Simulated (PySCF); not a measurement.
**C2F6: electronic structure in real space**

For C2F6, the scripts below analyse its density (charges, bond critical points, surface potential), compute its lowest excited states, localise its valence orbitals, measure its response to a uniform field and see where an electron leaves and enters.

Method: levels as typed in each script, gas phase, geometry from GFN2-xTB; program: PySCF 2.14.0.

## 1. Where the work starts

SMILES `FC(F)(F)C(F)(F)F`, 8 atoms, charge 0, spin multiplicity 1.

Bond lengths: F1–C2 1.328 Å, C2–F3 1.328 Å, C2–F4 1.328 Å, C2–C5 1.559 Å, C5–F6 1.328 Å, C5–F7 1.328 Å, C5–F8 1.328 Å. Angles: F1–C2–F3 108.4°, F1–C2–F4 108.4°, F1–C2–C5 110.5°, F3–C2–F4 108.4°, F3–C2–C5 110.5°, F4–C2–C5 110.5°, C2–C5–F6 110.5°, C2–C5–F7 110.5°, C2–C5–F8 110.5°, F6–C5–F7 108.4°, F6–C5–F8 108.4°, F7–C5–F8 108.4°.

Geometry (Å):

```xyz
8

F     1.2442   -0.7466    0.9948
C     0.7794    0.0001    0.0000
F     1.2438    1.2351    0.1491
F     1.2442   -0.4883   -1.1438
C    -0.7793   -0.0001   -0.0001
F    -1.2441    0.4835    1.1459
F    -1.2441   -1.2342   -0.1541
F    -1.2440    0.7505   -0.9917
```

## 2. Density, bond paths and surface potential (CAM-B3LYP/6-31+g*)

File input.py:

```python
import numpy as np
from pyscf import gto, scf, dft
from pyscf.scf import atom_ks, atom_hf
from scipy.linalg import block_diag

def solve(mol, dm0=None, hcore=None):
    mf = (dft.UKS if mol.spin else dft.RKS)(mol, xc='camb3lyp')
    mf.grids.level = 3
    mf = mf.density_fit(auxbasis='def2-universal-jkfit')
    mf.conv_tol, mf.max_cycle = 1e-8, 80
    if hcore is not None:
        mf.get_hcore = lambda *args: hcore
    mf.kernel(dm0)
    if not mf.converged:
        mf = mf.newton().run(mf.mo_coeff, mf.mo_occ, max_cycle=30)
    assert mf.converged, 'SCF not converged'
    return mf

mol = gto.M(atom='''
F      1.24415    -0.74659     0.99482
C      0.77938     0.00005    -0.00003
F      1.24380     1.23508     0.14910
F      1.24420    -0.48834    -1.14383
C     -0.77926    -0.00014    -0.00009
F     -1.24409     0.48355     1.14586
F     -1.24410    -1.23416    -0.15414
F     -1.24404     0.75052    -0.99172
''', basis='6-31+g*', charge=0, spin=0, verbose=4)
mf = solve(mol)
mf.analyze()
# spherically averaged free atoms, for the promolecule
atm = atom_ks.get_atm_nrks(mol, xc='camb3lyp')
pro = block_diag(*[(atm[a[0]][2] * atm[a[0]][3]) @ atm[a[0]][2].T for a in mol._atom])
np.savez('result.npz', e=mf.e_tot, c=mf.mo_coeff, occ=mf.mo_occ, eps=mf.mo_energy, pro=pro, dip=mf.dip_moment(verbose=0), s2=mf.spin_square()[0])
```

Launch:

```bash
$ OMP_NUM_THREADS=1 python input.py
```

Log:

```text
[ENV] PYSCF_TMPDIR <dir>
[ENV] PYSCF_MAX_MEMORY 1650
[INPUT] verbose = 4
[INPUT] num. atoms = 8
[INPUT] num. electrons = 66
[INPUT] charge = 0
[INPUT] spin (= nelec alpha-beta = 2S) = 0
[INPUT] symmetry False subgroup None
[INPUT] Mole.unit = angstrom
[INPUT] Symbol           X                Y                Z      unit          X                Y                Z       unit  Magmom
[INPUT]  1 F      1.244150000000  -0.746590000000   0.994820000000 AA    2.351102757878  -1.410850627339   1.879937343240 Bohr   0.0
[INPUT]  2 C      0.779380000000   0.000050000000  -0.000030000000 AA    1.472814746964   0.000094486306  -0.000056691784 Bohr   0.0
[INPUT]  3 F      1.243800000000   1.235080000000   0.149100000000 AA    2.350441353734   2.333962941928   0.281758165173 Bohr   0.0
[INPUT]  4 F      1.244200000000  -0.488340000000  -1.143830000000 AA    2.351197244184  -0.922828855670  -2.161525433061 Bohr   0.0
[INPUT]  5 C     -0.779260000000  -0.000140000000  -0.000090000000 AA   -1.472587979829  -0.000264561657  -0.000170075351 Bohr   0.0
[INPUT]  6 F     -1.244090000000   0.483550000000   1.145860000000 AA   -2.350989374310   0.913777067533   2.165361577094 Bohr   0.0
[INPUT]  7 F     -1.244100000000  -1.234160000000  -0.154140000000 AA   -2.351008271571  -2.332224393893  -0.291282384840 Bohr   0.0
[INPUT]  8 F     -1.244040000000   0.750520000000  -0.991720000000 AA   -2.350894888004   1.418277251009  -1.874079192254 Bohr   0.0

nuclear repulsion = 461.921198423927
number of shells = 64
number of NR pGTOs = 248
number of NR cGTOs = 144
basis = 6-31+g*
ecp = {}

******** <class 'pyscf.df.df_jk.DFRKS'> ********
method = DFRKS
initial guess = minao
damping factor = 0
level_shift factor = 0
DIIS = <class 'pyscf.scf.diis.CDIIS'>
diis_start_cycle = 1
diis_space = 8
diis_damp = 0
SCF conv_tol = 1e-08
SCF conv_tol_grad = None
SCF max_cycles = 80
direct_scf = False
XC library pyscf.dft.libxc version 7.0.0
    S. Lehtola, C. Steigemann, M. J.T. Oliveira, and M. A.L. Marques.,  SoftwareX 7, 1–5 (2018)
XC functionals = camb3lyp
    T. Yanai, D. P. Tew, and N. C. Handy.,  Chem. Phys. Lett. 393, 51 (2004)
radial grids:
    Treutler-Ahlrichs [JCP 102, 346 (1995); DOI:10.1063/1.469408] (M4) radial grids

becke partition: Becke, JCP 88, 2547 (1988); DOI:10.1063/1.454033
pruning grids: <function nwchem_prune at 0x73871005f600>
grids dens level: 3
symmetrized grids: False
atomic radii adjust function: <function treutler_atomic_radii_adjust at 0x73871005fba0>
small_rho_cutoff = 0
Set gradient conv threshold to 0.0001
Initial guess from minao.
tot grids = 113808
******** <class 'pyscf.df.df.DF'> ********
auxbasis = def2-universal-jkfit
******** <class 'pyscf.df.df.DF'> ********
auxbasis = auxmol.basis = def2-universal-jkfit
init E= -676.526384635198
  HOMO = -0.371202392387939  LUMO = 0.0331534086711303  gap/eV = 11.00308
cycle= 1 E= -674.848008102774  delta_E= 1.68  |g|= 1.26  |ddm|= 2.85
  HOMO = -0.494449701691641  LUMO = -0.00887279633176046  gap/eV = 13.21322
cycle= 2 E= -674.669702072574  delta_E= 0.178  |g|= 1.73  |ddm|= 1.92
  HOMO = -0.495218998202284  LUMO = 0.0363015726257707  gap/eV = 14.46341
cycle= 3 E= -675.138371403976  delta_E= -0.469  |g|= 0.063  |ddm|= 1.05
  HOMO = -0.480117501389297  LUMO = 0.0388705112419725  gap/eV = 14.12238
cycle= 4 E= -675.13906443763  delta_E= -0.000693  |g|= 0.023  |ddm|= 0.0625
  HOMO = -0.484962236499635  LUMO = 0.0383530694902143  gap/eV = 14.24013
cycle= 5 E= -675.139161968457  delta_E= -9.75e-05  |g|= 0.00235  |ddm|= 0.019
  HOMO = -0.484551448848596  LUMO = 0.0383798042928953  gap/eV = 14.22968
cycle= 6 E= -675.139163722339  delta_E= -1.75e-06  |g|= 0.000469  |ddm|= 0.00414
  HOMO = -0.484631308696176  LUMO = 0.0383733915450941  gap/eV = 14.23168
cycle= 7 E= -675.139163806841  delta_E= -8.45e-08  |g|= 8.77e-05  |ddm|= 0.00109
  HOMO = -0.484630163301486  LUMO = 0.0383737315580359  gap/eV = 14.23166
cycle= 8 E= -675.139163808255  delta_E= -1.41e-09  |g|= 6.36e-05  |ddm|= 0.000155
  HOMO = -0.484627949639339  LUMO = 0.0383739780965047  gap/eV = 14.23161
Extra cycle  E= -675.139163807877  delta_E= 3.79e-10  |g|= 8.27e-05  |ddm|= 8.41e-05
converged SCF energy = -675.139163807877
**** SCF Summaries ****
Total Energy =                        -675.139163807876685
Nuclear Repulsion Energy =             461.921198423926569
One-electron Energy =                -1855.125748168356949
Two-electron Energy =                  718.065385936553639
Two-electron Coulomb Energy =          791.503999802608860
DFT Exchange-Correlation Energy =      -73.438613866055164
HOMO-LUMO gap [eV] =                    14.231607344824182
**** MO energy ****
MO #1   energy= -24.8584486394807  occ= 2
MO #2   energy= -24.8584244170615  occ= 2
MO #3   energy= -24.858419226259   occ= 2
MO #4   energy= -24.8584060783417  occ= 2
MO #5   energy= -24.8583885238247  occ= 2
MO #6   energy= -24.8583657163878  occ= 2
MO #7   energy= -10.5702543400064  occ= 2
MO #8   energy= -10.5701312516978  occ= 2
MO #9   energy= -1.46876972732309  occ= 2
MO #10  energy= -1.44581619658244  occ= 2
MO #11  energy= -1.36757248144636  occ= 2
MO #12  energy= -1.36752662146128  occ= 2
MO #13  energy= -1.35728984036211  occ= 2
MO #14  energy= -1.35724676953879  occ= 2
MO #15  energy= -0.901144642990329 occ= 2
MO #16  energy= -0.802741829528866 occ= 2
MO #17  energy= -0.753776980075775 occ= 2
MO #18  energy= -0.73276223566939  occ= 2
MO #19  energy= -0.732743519590066 occ= 2
MO #20  energy= -0.703650275189061 occ= 2
MO #21  energy= -0.7036304313885   occ= 2
MO #22  energy= -0.609688397667407 occ= 2
MO #23  energy= -0.594320615122698 occ= 2
MO #24  energy= -0.594304473804569 occ= 2
MO #25  energy= -0.584370064643498 occ= 2
MO #26  energy= -0.584354112351519 occ= 2
MO #27  energy= -0.562334244839792 occ= 2
MO #28  energy= -0.562304543567873 occ= 2
MO #29  energy= -0.537680420440072 occ= 2
MO #30  energy= -0.537658260433057 occ= 2
MO #31  energy= -0.530911407256919 occ= 2
MO #32  energy= -0.523848861204651 occ= 2
MO #33  energy= -0.484627949639339 occ= 2
MO #34  energy= 0.0383739780965047 occ= 0
MO #35  energy= 0.0603868946085074 occ= 0
MO #36  energy= 0.0618745649238194 occ= 0
MO #37  energy= 0.0618840133245423 occ= 0
MO #38  energy= 0.103610748170371  occ= 0
MO #39  energy= 0.103612404841897  occ= 0
MO #40  energy= 0.103661750836389  occ= 0
MO #41  energy= 0.129016261457051  occ= 0
MO #42  energy= 0.129076205522434  occ= 0
MO #43  energy= 0.155270528382085  occ= 0
MO #44  energy= 0.211534180859566  occ= 0
MO #45  energy= 0.211561207384878  occ= 0
MO #46  energy= 0.229200475591839  occ= 0
MO #47  energy= 0.248266913080117  occ= 0
MO #48  energy= 0.252406437807263  occ= 0
MO #49  energy= 0.280258025580224  occ= 0
MO #50  energy= 0.280274064579528  occ= 0
MO #51  energy= 0.289529564503651  occ= 0
MO #52  energy= 0.29375570425699   occ= 0
MO #53  energy= 0.293831745451679  occ= 0
MO #54  energy= 0.309141107947201  occ= 0
MO #55  energy= 0.315455155763597  occ= 0
MO #56  energy= 0.315474967804757  occ= 0
MO #57  energy= 0.321925917547385  occ= 0
MO #58  energy= 0.356862670423485  occ= 0
MO #59  energy= 0.356870318174288  occ= 0
MO #60  energy= 0.361303948777099  occ= 0
MO #61  energy= 0.379004469793458  occ= 0
MO #62  energy= 0.388301399202423  occ= 0
...
pop of  3 F 3dz^2         0.00339
pop of  3 F 3dxz          0.00260
pop of  3 F 3dx2-y2       0.00071
pop of  4 C 1s            1.99989
pop of  4 C 2s            0.85413
pop of  4 C 3s            0.01184
pop of  4 C 4s            0.00224
pop of  4 C 2px           0.92669
pop of  4 C 2py           0.68272
pop of  4 C 2pz           0.68271
pop of  4 C 3px           0.01280
pop of  4 C 3py           0.01497
pop of  4 C 3pz           0.01497
pop of  4 C 4px           0.00157
pop of  4 C 4py           0.00144
pop of  4 C 4pz           0.00144
pop of  4 C 3dxy          0.00466
pop of  4 C 3dyz          0.00726
pop of  4 C 3dz^2         0.00708
pop of  4 C 3dxz          0.00466
pop of  4 C 3dx2-y2       0.00670
pop of  5 F 1s            1.99997
pop of  5 F 2s            1.83229
pop of  5 F 3s            0.00557
pop of  5 F 4s            0.00124
pop of  5 F 2px           1.88055
pop of  5 F 2py           1.87611
pop of  5 F 2pz           1.63435
pop of  5 F 3px           0.00454
pop of  5 F 3py           0.00353
pop of  5 F 3pz           0.00254
pop of  5 F 4px           0.00112
pop of  5 F 4py           0.00123
pop of  5 F 4pz           0.00079
pop of  5 F 3dxy          0.00085
pop of  5 F 3dyz          0.00278
pop of  5 F 3dz^2         0.00341
pop of  5 F 3dxz          0.00261
pop of  5 F 3dx2-y2       0.00070
pop of  6 F 1s            1.99997
pop of  6 F 2s            1.83217
pop of  6 F 3s            0.00557
pop of  6 F 4s            0.00124
pop of  6 F 2px           1.88048
pop of  6 F 2py           1.58730
pop of  6 F 2pz           1.92312
pop of  6 F 3px           0.00454
pop of  6 F 3py           0.00235
pop of  6 F 3pz           0.00372
pop of  6 F 4px           0.00112
pop of  6 F 4py           0.00071
pop of  6 F 4pz           0.00132
pop of  6 F 3dxy          0.00295
pop of  6 F 3dyz          0.00216
pop of  6 F 3dz^2         0.00147
pop of  6 F 3dxz          0.00051
pop of  6 F 3dx2-y2       0.00327
pop of  7 F 1s            1.99997
pop of  7 F 2s            1.83221
pop of  7 F 3s            0.00557
pop of  7 F 4s            0.00124
pop of  7 F 2px           1.88053
pop of  7 F 2py           1.80222
pop of  7 F 2pz           1.70819
pop of  7 F 3px           0.00454
pop of  7 F 3py           0.00323
pop of  7 F 3pz           0.00284
pop of  7 F 4px           0.00112
pop of  7 F 4py           0.00110
pop of  7 F 4pz           0.00093
pop of  7 F 3dxy          0.00139
pop of  7 F 3dyz          0.00336
pop of  7 F 3dz^2         0.00237
pop of  7 F 3dxz          0.00207
pop of  7 F 3dx2-y2       0.00118
 ** Mulliken atomic charges  **
charge of    0F =     -0.25413
charge of    1C =      0.76227
charge of    2F =     -0.25411
charge of    3F =     -0.25403
charge of    4C =      0.76225
charge of    5F =     -0.25419
charge of    6F =     -0.25399
charge of    7F =     -0.25407
Dipole moment(X, Y, Z, Debye):  0.00056, -0.00097, -0.00151
Spherically averaged atomic KS for {'C', 'F'}

******** <class 'pyscf.scf.atom_ks.AtomSphAverageRKS'> ********
method = AtomSphAverageRKS
initial guess = vsap
damping factor = 0
level_shift factor = 0
diis_start_cycle = 1
diis_space = 12
SCF conv_tol = 1e-09
SCF conv_tol_grad = None
SCF max_cycles = 50
direct_scf = True
direct_scf_tol = 1e-13
XC library pyscf.dft.libxc version 7.0.0
    S. Lehtola, C. Steigemann, M. J.T. Oliveira, and M. A.L. Marques.,  SoftwareX 7, 1–5 (2018)
XC functionals = camb3lyp
    T. Yanai, D. P. Tew, and N. C. Handy.,  Chem. Phys. Lett. 393, 51 (2004)
radial grids:
    Treutler-Ahlrichs [JCP 102, 346 (1995); DOI:10.1063/1.469408] (M4) radial grids

becke partition: Becke, JCP 88, 2547 (1988); DOI:10.1063/1.454033
pruning grids: <function nwchem_prune at 0x73871005f600>
grids dens level: 3
symmetrized grids: False
atomic radii adjust function: <function treutler_atomic_radii_adjust at 0x73871005fba0>
User specified grid scheme (100, 434)
small_rho_cutoff = 0
Set gradient conv threshold to 3.16228e-05
tot grids = 25232
init E= 362.364374868463
cycle= 1 E= 362.363142474068  delta_E= -0.00123  |g|=    0  |ddm|= 0.133
cycle= 2 E= 362.362765075685  delta_E= -0.000377  |g|=    0  |ddm|= 0.11
cycle= 3 E= 362.360580176314  delta_E= -0.00218  |g|=    0  |ddm|= 0.0549
cycle= 4 E= 362.360579441853  delta_E= -7.34e-07  |g|=    0  |ddm|= 0.00453
cycle= 5 E= 362.360575781263  delta_E= -3.66e-06  |g|=    0  |ddm|= 0.00227
cycle= 6 E= 362.360575779807  delta_E= -1.46e-09  |g|=    0  |ddm|= 0.000201
cycle= 7 E= 362.360575772625  delta_E= -7.18e-09  |g|=    0  |ddm|= 9.19e-05
cycle= 8 E= 362.360575772615  delta_E= -9.95e-12  |g|=    0  |ddm|= 2.42e-06
Extra cycle  E= 362.360575772615  delta_E= -2.84e-13  |g|=    0  |ddm|= 2.69e-06
Atomic HF for atom  F  converged. SCF energy = 362.360575772615

******** <class 'pyscf.scf.atom_ks.AtomSphAverageRKS'> ********
method = AtomSphAverageRKS
initial guess = vsap
damping factor = 0
level_shift factor = 0
diis_start_cycle = 1
diis_space = 12
SCF conv_tol = 1e-09
SCF conv_tol_grad = None
SCF max_cycles = 50
direct_scf = True
direct_scf_tol = 1e-13
XC library pyscf.dft.libxc version 7.0.0
    S. Lehtola, C. Steigemann, M. J.T. Oliveira, and M. A.L. Marques.,  SoftwareX 7, 1–5 (2018)
XC functionals = camb3lyp
    T. Yanai, D. P. Tew, and N. C. Handy.,  Chem. Phys. Lett. 393, 51 (2004)
radial grids:
    Treutler-Ahlrichs [JCP 102, 346 (1995); DOI:10.1063/1.469408] (M4) radial grids

becke partition: Becke, JCP 88, 2547 (1988); DOI:10.1063/1.454033
pruning grids: <function nwchem_prune at 0x73871005f600>
grids dens level: 3
symmetrized grids: False
atomic radii adjust function: <function treutler_atomic_radii_adjust at 0x73871005fba0>
User specified grid scheme (100, 434)
small_rho_cutoff = 0
Set gradient conv threshold to 3.16228e-05
tot grids = 24752
init E= 424.359296417788
cycle= 1 E= 424.310825107677  delta_E= -0.0485  |g|=    0  |ddm|= 0.608
cycle= 2 E= 424.297275792835  delta_E= -0.0135  |g|=    0  |ddm|= 0.395
cycle= 3 E= 424.285993727372  delta_E= -0.0113  |g|=    0  |ddm|= 0.195
cycle= 4 E= 424.285558502312  delta_E= -0.000435  |g|=    0  |ddm|= 0.0666
cycle= 5 E= 424.285263161836  delta_E= -0.000295  |g|=    0  |ddm|= 0.033
cycle= 6 E= 424.285249326754  delta_E= -1.38e-05  |g|=    0  |ddm|= 0.0117
cycle= 7 E= 424.285240198053  delta_E= -9.13e-06  |g|=    0  |ddm|= 0.00584
cycle= 8 E= 424.285239760175  delta_E= -4.38e-07  |g|=    0  |ddm|= 0.00208
cycle= 9 E= 424.285239472618  delta_E= -2.88e-07  |g|=    0  |ddm|= 0.00104
cycle= 10 E= 424.285239458772  delta_E= -1.38e-08  |g|=    0  |ddm|= 0.000369
cycle= 11 E= 424.285239449687  delta_E= -9.09e-09  |g|=    0  |ddm|= 0.000185
cycle= 12 E= 424.285239449249  delta_E= -4.38e-10  |g|=    0  |ddm|= 6.57e-05
Extra cycle  E= 424.285239449067  delta_E= -1.82e-10  |g|=    0  |ddm|= 4.23e-05
Atomic HF for atom  C  converged. SCF energy = 424.285239449067
```

Run time: 16 s. Hardware: 1 thread of AMD EPYC 7R43 (Zen 3), shared host; peak memory 0.59 GiB.

The free atoms at the end serve only for the promolecule density; their printed energies are not used.

## 3. Analysis of result.npz

Deformation density: the molecule less spherical free atoms.

C2–C5: +0.70 e/Å³ at the bond critical point (bond length 1.56 Å). C5–F7 and C2–F3: +0.17 e/Å³ at the bond critical point (bond length 1.33 Å). In all, 1.9 electrons are displaced relative to the promolecule.

Topology of the density (QTAIM).

8 nuclei, 7 bond, 0 ring and 0 cage critical points: 8 − 7 + 0 − 0 = 1, as the Poincaré–Hopf relation requires.

```json
{"bond": "C5–F7 (×6)", "length (Å)": "1.328", "ρ (a.u.)": "0.288", "∇²ρ (a.u.)": "−0.19", "ε": "0.13", "H (a.u.)": "−0.437"}
{"bond": "C2–C5", "length (Å)": "1.559", "ρ (a.u.)": "0.268", "∇²ρ (a.u.)": "−0.74", "ε": "0.00", "H (a.u.)": "−0.226"}
```

Shared-shell (covalent): ρ = 0.268, ∇²ρ = −0.74, H = −0.226 a.u.

On the 0.001 a.u. surface of the density.

Highest: 0.95 V, over the middle of F1, C2, F3 and F4, about 1.8 Å from them, and at symmetry-equivalent points. Further maxima include 0.76 V, over the middle of F4, C5, F7 and F8, about 1.8 Å from them, and at symmetry-equivalent points. Lowest: −0.06 V, 1.6 Å from F6, and at symmetry-equivalent points.

[end of part 1 of 4]
